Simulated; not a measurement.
**Hg: energies, forces and stress near the listed structure**

Aim: see how energy, forces, stress and gap of Hg answer to swapped elements, distortions that keep the symmetry. Nothing is relaxed unless a step says so.

Method: DFT PBE, scalar-relativistic, plane waves, PAW.

1 further run of the same task is left out (it didn't finish).

## Step 1: The starting structure

Symmetry: C2/m, No. 12, monoclinic system. Conventional cell: a = 4.468 Å, b = 4.092 Å, c = 3.060 Å, α = 90.00°, β = 96.54°, γ = 90.00°. Around Hg (site symmetry 2/m) lie 6 Hg at 3.03 to 3.06 Å.

Cell or atoms stand a little off a more symmetric structure (R-3m at a tolerance of 0.3 Å), so results at this geometry aren't those of that ideal crystal.

Coordinates:

```
Hg
1.0
     2.23398   -2.04586    0.00000
     2.23398    2.04586    0.00000
    -0.34874    0.00000    3.03980
Hg
1
Direct
  0.50000 0.50000 0.50000
```

The structure comes from the Materials Project (structure only).

## Step 2: A change within the space group

What differs from the listed cell: strain xx, yy, zz, yz, xz, xy = -4.2, -5.2, +1.3, +0.0, -6.0, +0.0 %.

Input file input.yaml:

```yaml
crystal:
  lattice:
    - [2.1411322201, -1.9389417074, -0.1340385764]
    - [2.1411322201, 1.9389417074, -0.1340385764]
    - [-0.5166297777, 0.0, 3.099391062]
  atoms:
    - { symbol: Hg, position: [0.5, 0.5, 0.5] }
basis:
  ecutwfc: 420
kpoints:
  mp_grid: { grid: [14, 14, 14] }
hamiltonian:
  xc: pbe
scf:
  occupations: { method: gaussian, width: 0.1 }
output:
  forces: true
  stress: true
  eigenvalues: true
```

Run with:

```
> dft run input.yaml --threads 1 --pin off --max-ram 1331MiB --backend cpu --events-out ev --progress --plain --runs-dir out
```

What it wrote:

```text
Warning: RAYON_NUM_THREADS=1 ignored (pool sized by the plan → 1); use --threads N
Engine: dft, x86_64-unknown-linux-gnu
Pseudopotentials: kind: paw
Pseudopotential: Hg, paw, valence charge 20, recommended cutoff 420 eV (normal), Hg.paw
Functional definition: PBE
  parameter kappa = 0.804
  parameter beta = 0.06672455060314922
  exchange = pbe_x(kappa = kappa, mu = beta*pi^2/3)
  correlation = pbe_c(beta = beta)
Crystal: 1 atoms, lattice volume = 25.466 Å³
Basis set: ecut = 420 eV, 495 PW (Γ), exchange–correlation on 40×40×48 points (8 copies of the dense FFT grid, shifted against one another)
Bands: 14, of which v1, the nominal top of the filled ones, is band 10 counted from 1 (9 counted from 0)
Symmetry: 4 space group operations
Space group: C2/m (ITA 12), of the structure as read, at distance tolerance 2.9e-5 Å
k-points: 744 of 2744
Non-local potential: Hg, projectors of the file, l = 0: 3, l = 1: 2, l = 2: 2, l = 3: 1
PAW form: soft (Blöchl's): semilocal exchange-correlation on the pseudo side does not see the compensation charge
PAW one-centre angular grid: Hg, 590 points (default); XC on 64 Gauss nodes
Initial density: superposition of atomic densities (neutral atoms: chi_scale 0, normalization atom), corrected by the library's trained network
Initial wavefunctions: pseudopotential atomic-orbital guess
Functional: x = pbe(κ = 0.804, μ = 0.2195149727645171), c = pbe(β = 0.06672455060314922)
SCF iter   1: F=—  HF=-13813.385679 eV  |F-HF|=—  |Δ(HF+E_count)|=         —  Δρ=8.46e-4  dr2=1.81e-4  ethr=1.77e-3  ⟨swp⟩=5.2  Hψ=53072  notcnv=0
preconditioner: auto → none  [metal: Δε(μ)=0.026 eV  Ē_g=14.893 eV  σ=0.100 eV  W_gap=0.15  n_scr=6 (ndim 8)  ℏωp=25.5 eV  f_vac=0.021  D(μ)=0.37/eV (n_scr^D=0)  sad-step TF]
SCF iter   2: F=—  HF=-13813.386201 eV  |F-HF|=—  |Δ(HF+E_count)|=   5.21e-4  Δρ=5.05e-4  dr2=7.16e-5  ethr=9.06e-7  ⟨swp⟩=2.9  Hψ=23759  notcnv=0
SCF iter   3: F=—  HF=-13813.386241 eV  |F-HF|=—  |Δ(HF+E_count)|=   4.05e-5  Δρ=9.93e-5  dr2=3.08e-6  ethr=3.58e-7  ⟨swp⟩=2.0  Hψ=14268  notcnv=0
SCF iter   4: F=—  HF=-13813.386242 eV  |F-HF|=—  |Δ(HF+E_count)|=   1.20e-6  Δρ=2.70e-5  dr2=1.16e-7  ethr=1.54e-8  ⟨swp⟩=2.0  Hψ=14901  notcnv=0
iter 5 did not close the SCF: its close was put off for the readings that it lacked (scf_convergence_deferred on its scf_iter line)
SCF iter   5: F=-13813.386242 eV  HF=-13813.386242 eV  |F-HF|=1.74e-9  |Δ(HF+E_count)|=   7.39e-8  Δρ=4.14e-6  dr2=5.57e-9  ethr=5.79e-10  ⟨swp⟩=2.0  Hψ=15991  notcnv=0
SCF iter   6: F=-13813.386242 eV  HF=-13813.386242 eV  |F-HF|=7.64e-11  |Δ(HF+E_count)|=  2.95e-10  Δρ=9.08e-7  dr2=2.57e-10  ethr=2.78e-11  ⟨swp⟩=2.1  Hψ=31131  notcnv=0
SCF 1 converged in 6 iterations: F = -13813.386242 eV  dr2 = 2.57e-10
SCF converged after 6 iterations
Free energy (F): -13813.386242 eV
Harris-Foulkes:  -13813.386242 eV  (|F-HF|=7.64e-11)
Internal energy: -13813.384392 eV  (E = F + TS)
E sigma→0 (E₀):  -13813.385317 eV
Entropy (-TS):   -0.001850 eV (-1.850 meV/atom)
Fermi energy:    13.579265 eV
--- Per-component energies (eV) ---
  E_band       = -415.743494
  E_kinetic    = 604.893268
  E_local      = -2699.662412  (includes V_loc(G=0)·N_el)
  E_nonlocal   = 71.947373
  E_hartree    = 1156.212816
  E_xc         = -220.982982
  E_vxc        = -263.019803  (∫ρ·V_xc dr)
  E_paw        = -9944.662871  (= ΣΔE_a)
  E_vpaw       = -442.327568  (= ΣTr[D̂ρ^β])
  E_aug_tail   = 0.000938  (compensation charges beyond the density's cutoff)
  E_ewald      = -2781.130522
  E_smearing   = -0.001850  (= −TS)
  E_closure    = -0.000000  (closes the sum)
  Σ components = -13813.386242   (vs F -13813.386242, Δ=0.00e0)
--- Forces (eV/Å), atoms counted from 1 ---
  atom   1  Hg     0.00000000     0.00000000     0.00000000
  max |Σ_I F_I| component: 2.52e-29 eV/Å
--- Stress (GPa, compression-positive) ---
        6.345067      -0.000000      -0.302651
       -0.000000       5.846044       0.000000
       -0.302651       0.000000       1.430376
  P = ⅓ Tr σ = 4.5405 GPa (45.405 kbar)
--- Band table (eV; the first three rows and the last of 744) ---
  k-point 0: bands = ["-101.4089", "-49.8286", "-49.8230", "-49.8214", "4.6833", "5.1783", "5.6454", "7.4104", "7.4362", "7.6576", "22.3401", "24.8579", "24.9921", "27.2264"]
  k-point 1: bands = ["-101.4088", "-49.8295", "-49.8234", "-49.8213", "4.7393", "5.1824", "5.7175", "7.3935", "7.4231", "7.6577", "21.4425", "24.9268", "25.0902", "28.2034"]
  k-point 2: bands = ["-101.4087", "-49.8325", "-49.8239", "-49.8211", "4.8727", "5.1937", "5.9635", "7.3475", "7.3880", "7.6583", "19.6742", "25.1528", "25.3629", "29.6756"]
  k-point 743: bands = ["-101.4034", "-49.9056", "-49.8815", "-49.8363", "5.5241", "6.0114", "6.0488", "7.9712", "8.4098", "15.9410", "17.6474", "19.2298", "20.3911", "22.8073"]
```

Run time: 23 s. Hardware: 1 thread of an x86-64 CPU, shared host; peak memory 0.51 GiB.

## Step 3: One element swapped, cell strained: Hg → Mg, first probe

The change: Mg takes all sites of Hg, and lengths are scaled by 1.041 as a first guess of the size; strain xx, yy, zz, yz, xz, xy = -2.9, -1.4, -2.9, +0.0, +1.0, +0.0 %.

Input file input.yaml:

```yaml
crystal:
  lattice:
    - [2.2576980558, -2.099163748, 0.0223932766]
    - [2.2576980558, 2.099163748, 0.0223932766]
    - [-0.3219674381, 0.0, 3.0675077066]
  atoms:
    - { symbol: Mg, position: [0.5, 0.5, 0.5] }
basis:
  ecutwfc: 420
kpoints:
  mp_grid: { grid: [6, 6, 6] }
hamiltonian:
  xc: pbe
scf:
  occupations: { method: gaussian, width: 0.1 }
output:
  forces: true
  stress: true
  eigenvalues: true
```

Run with:

```
> dft run input.yaml --threads 1 --pin off --max-ram 1331MiB --backend cpu --events-out ev --progress --plain --runs-dir out
```

What it wrote:

```text
Warning: RAYON_NUM_THREADS=1 ignored (pool sized by the plan → 1); use --threads N
Engine: dft, x86_64-unknown-linux-gnu
Pseudopotentials: kind: paw
Pseudopotential: Mg, paw, valence charge 10, recommended cutoff 420 eV (normal), Mg.paw
Functional definition: PBE
  parameter kappa = 0.804
  parameter beta = 0.06672455060314922
  exchange = pbe_x(kappa = kappa, mu = beta*pi^2/3)
  correlation = pbe_c(beta = beta)
Crystal: 1 atoms, lattice volume = 29.106 Å³
Basis set: ecut = 420 eV, 559 PW (Γ), exchange–correlation on 48×48×48 points (8 copies of the dense FFT grid, shifted against one another)
Bands: 9, of which v1, the nominal top of the filled ones, is band 5 counted from 1 (4 counted from 0)
Symmetry: 4 space group operations
Space group: C2/m (ITA 12), of the structure as read, at distance tolerance 3.1e-5 Å
k-points: 68 of 216
Non-local potential: Mg, projectors of the file, l = 0: 3, l = 1: 2, l = 2: 1
PAW form: soft (Blöchl's): semilocal exchange-correlation on the pseudo side does not see the compensation charge
PAW one-centre angular grid: Mg, 110 points (default); XC on 64 Gauss nodes
Initial density: superposition of atomic densities (neutral atoms: chi_scale 0, normalization atom), corrected by the library's trained network
Initial wavefunctions: pseudopotential atomic-orbital guess
Functional: x = pbe(κ = 0.804, μ = 0.2195149727645171), c = pbe(β = 0.06672455060314922)
SCF iter   1: F=—  HF=-1923.450744 eV  |F-HF|=—  |Δ(HF+E_count)|=         —  Δρ=1.02e-3  dr2=5.41e-4  ethr=1.77e-3  ⟨swp⟩=5.6  Hψ=4296  notcnv=0
preconditioner: auto → none  [metal: Δε(μ)=0.086 eV  Ē_g=8.653 eV  σ=0.100 eV  W_gap=0.45  n_scr=6 (ndim 8)  ℏωp=9.7 eV  f_vac=0.000  D(μ)=0.96/eV (n_scr^D=6)  sad-step TF]
SCF iter   2: F=—  HF=-1923.450769 eV  |F-HF|=—  |Δ(HF+E_count)|=   2.57e-5  Δρ=6.85e-4  dr2=2.38e-4  ethr=5.41e-6  ⟨swp⟩=2.0  Hψ=1406  notcnv=0
SCF iter   3: F=—  HF=-1923.450744 eV  |F-HF|=—  |Δ(HF+E_count)|=   2.53e-5  Δρ=3.38e-4  dr2=2.75e-5  ethr=2.38e-6  ⟨swp⟩=2.0  Hψ=827  notcnv=0
SCF iter   4: F=—  HF=-1923.450732 eV  |F-HF|=—  |Δ(HF+E_count)|=   1.19e-5  Δρ=1.38e-4  dr2=2.78e-6  ethr=2.75e-7  ⟨swp⟩=2.3  Hψ=886  notcnv=0
SCF iter   5: F=—  HF=-1923.450730 eV  |F-HF|=—  |Δ(HF+E_count)|=   2.28e-6  Δρ=4.17e-5  dr2=2.00e-7  ethr=2.78e-8  ⟨swp⟩=2.0  Hψ=943  notcnv=0
SCF iter   6: F=-1923.450730 eV  HF=-1923.450730 eV  |F-HF|=2.70e-8  |Δ(HF+E_count)|=   2.36e-7  Δρ=1.09e-5  dr2=1.49e-8  ethr=1.00e-9  ⟨swp⟩=5.1  Hψ=2786  notcnv=0
SCF 1 converged in 6 iterations: F = -1923.450730 eV  dr2 = 1.49e-8
SCF converged after 6 iterations
Free energy (F): -1923.450730 eV
Harris-Foulkes:  -1923.450730 eV  (|F-HF|=2.70e-8)
Internal energy: -1923.445869 eV  (E = F + TS)
E sigma→0 (E₀):  -1923.448299 eV
Entropy (-TS):   -0.004860 eV (-4.860 meV/atom)
Fermi energy:    3.821490 eV
--- Per-component energies (eV) ---
  E_band       = -377.057314
  E_kinetic    = 73.804825
  E_local      = -1734.168847  (includes V_loc(G=0)·N_el)
  E_nonlocal   = 96.186544
  E_hartree    = 625.956380
  E_xc         = -27.650195
  E_vxc        = -35.646420  (∫ρ·V_xc dr)
  E_paw        = -292.942510  (= ΣΔE_a)
  E_vpaw       = -29.151796  (= ΣTr[D̂ρ^β])
  E_aug_tail   = -0.000003  (compensation charges beyond the density's cutoff)
  E_ewald      = -664.632065
  E_smearing   = -0.004860  (= −TS)
  E_closure    = 0.000000  (closes the sum)
  Σ components = -1923.450730   (vs F -1923.450730, Δ=0.00e0)
--- Forces (eV/Å), atoms counted from 1 ---
  atom   1  Mg     0.00000000     0.00000000     0.00000000
  max |Σ_I F_I| component: 1.26e-29 eV/Å
--- Stress (GPa, compression-positive) ---
        0.459692      -0.000000      -1.534901
       -0.000000      -2.350501       0.000000
       -1.534901       0.000000      -1.178815
  P = ⅓ Tr σ = -1.0232 GPa (-10.232 kbar)
--- Band table (eV; the first three rows and the last of 68) ---
  k-point 0: bands = ["-72.4303", "-39.1763", "-39.1761", "-39.1716", "-2.1305", "11.8179", "11.8305", "12.9425", "12.9546"]
  k-point 1: bands = ["-72.4299", "-39.1811", "-39.1758", "-39.1722", "-1.6885", "8.3611", "12.1351", "13.3877", "13.4022"]
  k-point 2: bands = ["-72.4291", "-39.1929", "-39.1749", "-39.1716", "-0.3775", "4.7463", "13.0154", "14.3963", "14.6529"]
  k-point 67: bands = ["-72.4257", "-39.1946", "-39.1938", "-39.1937", "7.0406", "8.3803", "8.6758", "8.7108", "9.9193"]
```

Wall time 2.2 s (1 thread of an x86-64 CPU, shared host); peak memory 0.29 GiB.

## Step 4: One element swapped, cell strained: Hg → Mg

Edit input.yaml of step 3 so:

```diff
@@ -10,3 +10,3 @@
 kpoints:
-  mp_grid: { grid: [6, 6, 6] }
+  mp_grid: { grid: [14, 14, 14] }
 hamiltonian:
```

Run with:

```
> dft run input.yaml --threads 1 --pin off --max-ram 1331MiB --backend cpu --events-out ev --progress --plain --runs-dir out
```

What it wrote:

```text
Warning: RAYON_NUM_THREADS=1 ignored (pool sized by the plan → 1); use --threads N
Engine: dft, x86_64-unknown-linux-gnu
Pseudopotentials: kind: paw
Pseudopotential: Mg, paw, valence charge 10, recommended cutoff 420 eV (normal), Mg.paw
Functional definition: PBE
  parameter kappa = 0.804
  parameter beta = 0.06672455060314922
  exchange = pbe_x(kappa = kappa, mu = beta*pi^2/3)
  correlation = pbe_c(beta = beta)
Crystal: 1 atoms, lattice volume = 29.106 Å³
Basis set: ecut = 420 eV, 559 PW (Γ), exchange–correlation on 48×48×48 points (8 copies of the dense FFT grid, shifted against one another)
Bands: 9, of which v1, the nominal top of the filled ones, is band 5 counted from 1 (4 counted from 0)
Symmetry: 4 space group operations
Space group: C2/m (ITA 12), of the structure as read, at distance tolerance 3.1e-5 Å
k-points: 744 of 2744
Non-local potential: Mg, projectors of the file, l = 0: 3, l = 1: 2, l = 2: 1
PAW form: soft (Blöchl's): semilocal exchange-correlation on the pseudo side does not see the compensation charge
PAW one-centre angular grid: Mg, 110 points (default); XC on 64 Gauss nodes
Initial density: superposition of atomic densities (neutral atoms: chi_scale 0, normalization atom), corrected by the library's trained network
Initial wavefunctions: pseudopotential atomic-orbital guess
Functional: x = pbe(κ = 0.804, μ = 0.2195149727645171), c = pbe(β = 0.06672455060314922)
SCF iter   1: F=—  HF=-1923.434839 eV  |F-HF|=—  |Δ(HF+E_count)|=         —  Δρ=5.81e-4  dr2=1.34e-4  ethr=1.77e-3  ⟨swp⟩=5.8  Hψ=47485  notcnv=0
preconditioner: auto → none  [metal: Δε(μ)=0.035 eV  Ē_g=8.636 eV  σ=0.100 eV  W_gap=0.20  n_scr=6 (ndim 8)  ℏωp=9.7 eV  f_vac=0.000  D(μ)=0.34/eV (n_scr^D=0)  sad-step TF]
SCF iter   2: F=—  HF=-1923.434917 eV  |F-HF|=—  |Δ(HF+E_count)|=   7.71e-5  Δρ=3.54e-4  dr2=4.18e-5  ethr=1.34e-6  ⟨swp⟩=2.1  Hψ=15667  notcnv=0
SCF iter   3: F=—  HF=-1923.434918 eV  |F-HF|=—  |Δ(HF+E_count)|=   1.13e-6  Δρ=1.21e-4  dr2=5.85e-6  ethr=4.18e-7  ⟨swp⟩=2.0  Hψ=9869  notcnv=0
SCF iter   4: F=—  HF=-1923.434917 eV  |F-HF|=—  |Δ(HF+E_count)|=   5.25e-7  Δρ=5.95e-5  dr2=5.40e-7  ethr=5.85e-8  ⟨swp⟩=1.8  Hψ=7345  notcnv=0
iter 5 did not close the SCF: its close was put off for the readings that it lacked (scf_convergence_deferred on its scf_iter line)
SCF iter   5: F=-1923.434917 eV  HF=-1923.434917 eV  |F-HF|=1.04e-8  |Δ(HF+E_count)|=   4.95e-7  Δρ=9.25e-6  dr2=1.68e-8  ethr=5.40e-9  ⟨swp⟩=2.0  Hψ=10265  notcnv=0
SCF iter   6: F=-1923.434917 eV  HF=-1923.434917 eV  |F-HF|=2.37e-9  |Δ(HF+E_count)|=   2.20e-9  Δρ=3.14e-6  dr2=1.34e-9  ethr=1.68e-10  ⟨swp⟩=2.2  Hψ=23359  notcnv=0
SCF 1 converged in 6 iterations: F = -1923.434917 eV  dr2 = 1.34e-9
SCF converged after 6 iterations
Free energy (F): -1923.434917 eV
Harris-Foulkes:  -1923.434917 eV  (|F-HF|=2.37e-9)
Internal energy: -1923.433224 eV  (E = F + TS)
E sigma→0 (E₀):  -1923.434071 eV
Entropy (-TS):   -0.001692 eV (-1.692 meV/atom)
Fermi energy:    3.821493 eV
--- Per-component energies (eV) ---
  E_band       = -377.284418
  E_kinetic    = 73.791263
  E_local      = -1733.879628  (includes V_loc(G=0)·N_el)
  E_nonlocal   = 96.141509
  E_hartree    = 625.724060
  E_xc         = -27.638473
  E_vxc        = -35.630327  (∫ρ·V_xc dr)
  E_paw        = -292.939887  (= ΣΔE_a)
  E_vpaw       = -29.153714  (= ΣTr[D̂ρ^β])
  E_aug_tail   = -0.000003  (compensation charges beyond the density's cutoff)
  E_ewald      = -664.632065
  E_smearing   = -0.001692  (= −TS)
  E_closure    = -0.000000  (closes the sum)
  Σ components = -1923.434917   (vs F -1923.434917, Δ=0.00e0)
--- Forces (eV/Å), atoms counted from 1 ---
  atom   1  Mg     0.00000000     0.00000000    -0.00000000
  max |Σ_I F_I| component: 1.26e-29 eV/Å
--- Stress (GPa, compression-positive) ---
       -0.520015      -0.000000      -0.863082
       -0.000000      -1.913974       0.000000
       -0.863082       0.000000      -1.401457
  P = ⅓ Tr σ = -1.2785 GPa (-12.785 kbar)
--- Band table (eV; the first three rows and the last of 744) ---
  k-point 0: bands = ["-72.4597", "-39.2047", "-39.2046", "-39.2022", "-2.1334", "11.8148", "11.8275", "12.9384", "12.9503"]
  k-point 1: bands = ["-72.4596", "-39.2056", "-39.2045", "-39.2024", "-2.0521", "10.5955", "11.8834", "13.0335", "13.1108"]
  k-point 2: bands = ["-72.4594", "-39.2086", "-39.2043", "-39.2024", "-1.8085", "8.9155", "12.0512", "13.2804", "13.2959"]
  k-point 743: bands = ["-72.4550", "-39.2251", "-39.2223", "-39.2221", "7.0369", "8.3785", "8.6715", "8.7064", "9.9176"]
```

It took 19 s on 1 thread of an x86-64 CPU, shared host; peak memory 0.48 GiB.

## Step 5: One element swapped, cell strained: Hg → Zn, first probe

What differs from the listed cell: Zn takes all sites of Hg, and lengths are scaled by 0.955 as a first guess of the size; strain xx, yy, zz, yz, xz, xy = -2.4, -0.2, -8.6, +0.0, -6.0, +0.0 %.

Input file input.yaml:

```yaml
crystal:
  lattice:
    - [2.081957235, -1.9496229474, -0.1279459139]
    - [2.081957235, 1.9496229474, -0.1279459139]
    - [-0.499101893, 0.0, 2.6733666736]
  atoms:
    - { symbol: Zn, position: [0.5, 0.5, 0.5] }
basis:
  ecutwfc: 420
kpoints:
  mp_grid: { grid: [6, 6, 6] }
hamiltonian:
  xc: pbe
scf:
  occupations: { method: gaussian, width: 0.1 }
output:
  forces: true
  stress: true
  eigenvalues: true
```

Run with:

```
> dft run input.yaml --threads 1 --pin off --max-ram 1331MiB --backend cpu --events-out ev --progress --plain --runs-dir out
```

What it wrote:

```text
Warning: RAYON_NUM_THREADS=1 ignored (pool sized by the plan → 1); use --threads N
Engine: dft, x86_64-unknown-linux-gnu
Pseudopotentials: kind: paw
Pseudopotential: Zn, paw, valence charge 12, recommended cutoff 420 eV (normal), Zn.paw
Functional definition: PBE
  parameter kappa = 0.804
  parameter beta = 0.06672455060314922
  exchange = pbe_x(kappa = kappa, mu = beta*pi^2/3)
  correlation = pbe_c(beta = beta)
Crystal: 1 atoms, lattice volume = 21.454 Å³
Basis set: ecut = 420 eV, 411 PW (Γ), exchange–correlation on 40×40×40 points (8 copies of the dense FFT grid, shifted against one another)
Bands: 10, of which v1, the nominal top of the filled ones, is band 6 counted from 1 (5 counted from 0)
Symmetry: 4 space group operations
Space group: C2/m (ITA 12), of the structure as read, at distance tolerance 2.8e-5 Å
k-points: 68 of 216
Non-local potential: Zn, projectors of the file, l = 0: 2, l = 1: 2, l = 2: 3, l = 3: 1
PAW form: soft (Blöchl's): semilocal exchange-correlation on the pseudo side does not see the compensation charge
PAW one-centre angular grid: Zn, 590 points (default); XC on 64 Gauss nodes
Initial density: superposition of atomic densities (neutral atoms: chi_scale 0, normalization atom), corrected by the library's trained network
Initial wavefunctions: pseudopotential atomic-orbital guess
Functional: x = pbe(κ = 0.804, μ = 0.2195149727645171), c = pbe(β = 0.06672455060314922)
SCF iter   1: F=—  HF=-3318.810132 eV  |F-HF|=—  |Δ(HF+E_count)|=         —  Δρ=3.37e-3  dr2=1.33e-3  ethr=1.77e-3  ⟨swp⟩=5.1  Hψ=4344  notcnv=0
preconditioner: auto → none  [insulator: Δε(μ)=0.210 eV  Ē_g=14.754 eV  σ=0.100 eV  W_gap=0.73  n_scr=6 (ndim 8)  ℏωp=27.8 eV  f_vac=0.000  D(μ)=0.18/eV (n_scr^D=0)  ε∞_Penn≈4.5]
SCF iter   2: F=—  HF=-3318.810171 eV  |F-HF|=—  |Δ(HF+E_count)|=   3.84e-5  Δρ=2.23e-3  dr2=6.81e-4  ethr=1.11e-5  ⟨swp⟩=2.0  Hψ=1593  notcnv=0
SCF iter   3: F=—  HF=-3318.809788 eV  |F-HF|=—  |Δ(HF+E_count)|=   3.83e-4  Δρ=3.59e-4  dr2=3.37e-5  ethr=5.68e-6  ⟨swp⟩=2.0  Hψ=1019  notcnv=0
SCF iter   4: F=—  HF=-3318.809794 eV  |F-HF|=—  |Δ(HF+E_count)|=   5.75e-6  Δρ=3.74e-4  dr2=1.59e-5  ethr=2.81e-7  ⟨swp⟩=2.0  Hψ=1078  notcnv=0
SCF iter   5: F=—  HF=-3318.809788 eV  |F-HF|=—  |Δ(HF+E_count)|=   5.77e-6  Δρ=9.35e-5  dr2=1.00e-6  ethr=1.32e-7  ⟨swp⟩=2.1  Hψ=1000  notcnv=0
SCF iter   6: F=-3318.809788 eV  HF=-3318.809788 eV  |F-HF|=3.06e-8  |Δ(HF+E_count)|=   3.62e-7  Δρ=1.52e-5  dr2=2.69e-8  ethr=8.33e-10  ⟨swp⟩=3.7  Hψ=2861  notcnv=0
SCF 1 converged in 6 iterations: F = -3318.809788 eV  dr2 = 2.69e-8
SCF converged after 6 iterations
Free energy (F): -3318.809788 eV
Harris-Foulkes:  -3318.809788 eV  (|F-HF|=3.06e-8)
Internal energy: -3318.808861 eV  (E = F + TS)
E sigma→0 (E₀):  -3318.809324 eV
Entropy (-TS):   -0.000926 eV (-0.926 meV/atom)
Fermi energy:    6.425931 eV
--- Per-component energies (eV) ---
  E_band       = 2.894425
  E_kinetic    = 129.103921
  E_local      = -1778.804750  (includes V_loc(G=0)·N_el)
  E_nonlocal   = 611.762432
  E_hartree    = 742.510560
  E_xc         = -136.124151
  E_vxc        = -50.374383  (∫ρ·V_xc dr)
  E_paw        = -1825.943689  (= ΣΔE_a)
  E_vpaw       = -393.804835  (= ΣTr[D̂ρ^β])
  E_aug_tail   = -0.000356  (compensation charges beyond the density's cutoff)
  E_ewald      = -1061.312827
  E_smearing   = -0.000926  (= −TS)
  E_closure    = 0.000000  (closes the sum)
  Σ components = -3318.809788   (vs F -3318.809788, Δ=0.00e0)
--- Forces (eV/Å), atoms counted from 1 ---
  atom   1  Zn    -0.00000000     0.00000000     0.00000000
  max |Σ_I F_I| component: 1.89e-29 eV/Å
--- Stress (GPa, compression-positive) ---
       -6.635687      -0.000000      -1.512133
       -0.000000      -6.535329       0.000000
       -1.512133       0.000000      -5.090355
  P = ⅓ Tr σ = -6.0871 GPa (-60.871 kbar)
--- Band table (eV; the first three rows and the last of 68) ---
  k-point 0: bands = ["-1.4185", "-0.8204", "-0.8061", "-0.1004", "-0.0731", "-0.0625", "16.9575", "17.0426", "19.5832", "19.8692"]
  k-point 1: bands = ["-0.8484", "-0.7846", "-0.6659", "-0.1372", "-0.1268", "-0.0794", "14.3413", "17.2098", "17.4296", "20.7399"]
  k-point 2: bands = ["-0.7549", "-0.6860", "-0.2474", "-0.2007", "-0.0789", "1.2621", "8.9066", "18.0699", "18.2799", "22.7169"]
  k-point 67: bands = ["-0.7464", "-0.6731", "-0.5285", "0.0950", "0.1717", "8.9143", "11.3941", "12.3488", "13.2415", "16.3414"]
```

Run time: 2.1 s. Hardware: 1 thread of an x86-64 CPU, shared host; peak memory 0.3 GiB.

[end of part 1 of 2]
